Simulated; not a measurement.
# Sr3Ru: one candidate of a structure search, part 2 of 2

Where does this trial cell of Sr3Ru go when cell and atoms are let free?

DFT PBE, scalar-relativistic, plane waves, PAW. The steps go on from the part before.

## 4. Spin check on a coarse mesh

input.yaml reads:

```yaml
crystal:
  lattice:
    - [0.0, 4.0037691207, 4.0037691207]
    - [4.0037691207, 0.0, 4.0037691207]
    - [4.0037691207, 4.0037691207, 0.0]
  atoms:
    - { symbol: Sr, position: [0.75, 0.75, 0.75] }
    - { symbol: Sr, position: [0.25, 0.25, 0.25] }
    - { symbol: Sr, position: [0.5, 0.5, 0.5] }
    - { symbol: Ru, position: [0.0, 0.0, 0.0], spin: 1.0 }
basis:
  ecutwfc: 420
kpoints:
  mp_grid: { grid: [4, 4, 4] }
hamiltonian:
  xc: pbe
scf:
  occupations: { method: gaussian, width: 0.1 }
  lower_state_search: "off"
output:
  forces: true
  stress: true
  eigenvalues: true
  populations: true
magnetization:
  spin_polarized: true
```

Run with:

```
$ dft run input.yaml --threads 1 --pin off --max-ram 2048MiB --backend cpu --events-out ev --progress --plain --runs-dir out
```

Output, shortened:

```text
[...]
SCF converged after 17 iterations
Magnetization: 0.0000 μB (23.0000 up, 23.0000 down)
Absolute magnetization: 0.0000 μB (∫|ρ↑−ρ↓|, with the PAW one-centre terms)
Spin contamination: 0.0000 ħ² per cell (⟨S²⟩ above its minimum at these occupations)
Per-site moments (μB) at R_I (Å): [(-7.060738337505773e-7, 1.4302883798832273), (-7.060738337780577e-7, 1.4302883798832275), (-1.1478284404638694e-6, 1.4302883798832275), (1.049042450850825e-5, 1.4302883798832273)]
Free energy (F): -16509.153325 eV
[...]
E sigma→0 (E₀):  -16509.147946 eV
Entropy (-TS):   -0.010758 eV (-2.689 meV/atom)
Fermi energy:    9.187131 eV
[...]
--- Forces (eV/Å), atoms counted from 1 ---
  atom   1  Sr     0.00000000    -0.00000000     0.00000000
  atom   2  Sr    -0.00000000    -0.00000000     0.00000000
  atom   3  Sr     0.00000000    -0.00000000    -0.00000000
  atom   4  Ru    -0.00000000     0.00000000    -0.00000000
[...]
--- Stress (GPa, compression-positive) ---
        0.123421      -0.000000       0.000000
        0.000000       0.123421       0.000000
       -0.000000      -0.000000       0.123421
  P = ⅓ Tr σ = 0.1234 GPa (1.234 kbar)
--- Band table (eV; the first three rows and the last of 16) ---
[...]
--- Löwdin populations: 4 sites ---
  site symbol       q [e]    m [muB]
     0     Sr      9.0177    -0.0000
     1     Sr      9.0177    -0.0000
     2     Sr      8.9524    -0.0000
     3     Ru     17.5953     0.0000
  spilling = 0.030801 (of n_electrons = 46.000000)
```

Wall time 13 s (1 thread of Arm Neoverse N1, shared host); peak memory 0.37 GiB.

Per atom:

```tsv
atom	Löwdin electrons
Sr1	9.02
Sr2	9.02
Sr3	8.95
Ru4	17.60
```

The Löwdin counts miss 1.42 of the 46 electrons, which the atomic orbitals do not span, so they are no charges.

The same cell is solved with trial moments on Ru. The largest site moment that stays is 0.00 μB and the cell's total 0.00 μB. The workflow keeps spin only above 0.25 μB on a site, so the next run goes without spin.

## 5. Full relaxation

The end of the coarse run is made exact in the group found at a tolerance of 0.06 Å and reduced to its primitive cell.

input.yaml reads:

```yaml
crystal:
  lattice:
    - [0.0, 4.0037691207, 4.0037691207]
    - [4.0037691207, 0.0, 4.0037691207]
    - [4.0037691207, 4.0037691207, 0.0]
  atoms:
    - { symbol: Sr, position: [0.75, 0.75, 0.75] }
    - { symbol: Sr, position: [0.25, 0.25, 0.25] }
    - { symbol: Sr, position: [0.5, 0.5, 0.5] }
    - { symbol: Ru, position: [0.0, 0.0, 0.0] }
basis:
  ecutwfc: 420
kpoints:
  mp_grid: { grid: [10, 10, 10] }
hamiltonian:
  xc: pbe
scf:
  occupations: { method: gaussian, width: 0.1 }
output:
  forces: true
  stress: true
  eigenvalues: true
relax:
  adjacent_minimum: "off"
  f_tol: 0.01
  max_steps: 80
  cell: { stress_tol: 0.05 }
```

Run with:

```
$ dft run input.yaml --threads 1 --pin off --max-ram 2048MiB --backend cpu --events-out ev --progress --plain --runs-dir out
```

Output, shortened:

```text
Warning: RAYON_NUM_THREADS=1 ignored (pool sized by the plan → 1); use --threads N
[...]
[... 4 set-up lines as earlier in the session ...]
[...]
Crystal: 4 atoms, lattice volume = 128.362 Å³
Basis set: ecut = 420 eV, 2565 PW (Γ), exchange–correlation on 80×80×80 points (8 copies of the dense FFT grid, shifted against one another)
Bands: 28, of which v1, the nominal top of the filled ones, is band 23 counted from 1 (22 counted from 0)
[... 1 set-up line as earlier in the session ...]
Space group: Fm-3m (ITA 225), of the structure as read, at distance tolerance 5.0e-5 Å
k-points: 47 of 1000
[...]
SCF iter   1: F=—  HF=-16509.184956 eV  |F-HF|=—  |Δ(HF+E_count)|=         —  Δρ=6.19e-3  dr2=7.07e-2  ethr=1.77e-3  ⟨swp⟩=7.6  Hψ=6720  notcnv=0
[...]
  atom   2  Sr    -0.00000000    -0.00000000     0.00000000
  atom   3  Sr     0.00000000    -0.00000000     0.00000000
  atom   4  Ru    -0.00000000    -0.00000000    -0.00000000
[...]
--- Stress (GPa, compression-positive) ---
        0.010058       0.000000       0.000000
        0.000000       0.010058       0.000000
        0.000000       0.000000       0.010058
  P = ⅓ Tr σ = 0.0101 GPa (0.101 kbar)
--- Band table (eV; the first three rows and the last of 47) ---
[... band rows left out ...]
[...]
--- Relaxed structure (1 steps of the walk, 1 accepted, 1 SCFs on fresh bases) ---
  F+E_penalty+E_count = -16509.18176734 eV   max|allowed force component| = 9.252e-18 eV/Å   (the final SCF, on the basis selected at the relaxed cell)
  cell:  # Å, volume = 128.3622 Å³
    - [0.0, 4.0037691207, 4.0037691207]
    - [4.0037691207, 0.0, 4.0037691207]
    - [4.0037691207, 4.0037691207, 0.0]
  atoms:
    - { symbol: Sr, position: [0.75, 0.75, 0.75] }
    - { symbol: Sr, position: [0.25, 0.25, 0.25] }
    - { symbol: Sr, position: [0.5, 0.5, 0.5] }
    - { symbol: Ru, position: [0.0, 0.0, 0.0] }
```

Wall time 35 s (1 thread of Arm Neoverse N1, shared host); peak memory 0.44 GiB.

Relaxation path:

| step | E - E(step 1) (eV/cell) | largest force component (eV/Å) | pressure (GPa) | volume (Å³) |
| --- | --- | --- | --- | --- |
| 1 | 0.0000 | 0.0000 | 0.01 | 128.36 |
| 2 | 0.0000 | 0.0000 | 0.01 | 128.36 |

Step 1 is the start. Step 2 repeats the geometry before it on a plane-wave basis chosen anew for that cell, so its energy need not be comparable with the rows above.

Lengths and angles in the start's conventional setting:

|  | before | after | change |
| --- | --- | --- | --- |
| a (Å) | 8.008 | 8.008 | 0.0 % |
| b (Å) | 8.008 | 8.008 | 0.0 % |
| c (Å) | 8.008 | 8.008 | 0.0 % |
| volume (Å³/atom) | 32.09 | 32.09 | 0.0 % |
| shortest distance (Å) | 3.467 | 3.467 | 0.0 % |
| space group (0.01 Å) | Fm-3m | Fm-3m | same |

Forces and stress were held to the start's 48 operations: a distortion of lower symmetry was not tested.

## 6. A run with other settings

input.yaml, as its differences from that of step 5:

```diff
@@ -6,3 +6,3 @@
   atoms:
-    - { symbol: Sr, position: [0.75, 0.75, 0.75] }
+    - { symbol: Sr, position: [0.75, 0.75, 0.75], spin: 2.0 }
     - { symbol: Sr, position: [0.25, 0.25, 0.25] }
@@ -18,10 +18,6 @@
   occupations: { method: gaussian, width: 0.1 }
+  max_iter: 75
 output:
   forces: true
+  eigenvalues: true
   stress: true
-  eigenvalues: true
-relax:
-  adjacent_minimum: "off"
-  f_tol: 0.01
-  max_steps: 80
-  cell: { stress_tol: 0.05 }
```

Run with:

```
$ dft run input.yaml --threads 1 --pin off --max-ram 2048MiB --backend cpu --events-out ev --progress --plain --runs-dir out
```

Output:

```text
Error: inconsistent input (magnetization.spin_polarized): false but per-atom `spin:`, `per_species`, `initial_magnetization`, `magnetic_field`, or `spin_locking` is set
```

It took 0.03 s on 1 thread of Arm Neoverse N1, shared host; peak memory 0.03 GiB.

## 7. Diagnosis

The program refused the input before any cycle. Its message: «inconsistent input (magnetization.spin_polarized): false but per-atom `spin:`, `per_species`, `initial_magnetization`, `magnetic_field`, or `spin_locking` is set»

The atoms carry spins in the input while the run has one spin channel.

The cure: switch spin polarisation on, or remove the moments.

## 8. Results

The summary covers parts 1 to 2. Changes of volume or cell count from the first structure of part 1.

```
                              quantity                                                                      value
symmetry at the end (tolerance 0.05 Å)                                                space group Fm-3m (No. 225)
                     conventional cell  a = 8.008 Å, b = 8.008 Å, c = 8.008 Å, α = 90.00°, β = 90.00°, γ = 90.00°
                                volume                                                              32.09 Å³/atom
              energy over the elements                                                              +0.54 eV/atom
                       gap on the mesh                                                               none (metal)
```

In words: The space group Fm-3m (No. 225) is kept, and the volume per atom grows by 16.2 % from the first guess. The formation energy is positive, so the separate elements lie lower. No finished test with a distortion of lower symmetry is shown, so the end may be a saddle point. Other magnetic orders were not searched.
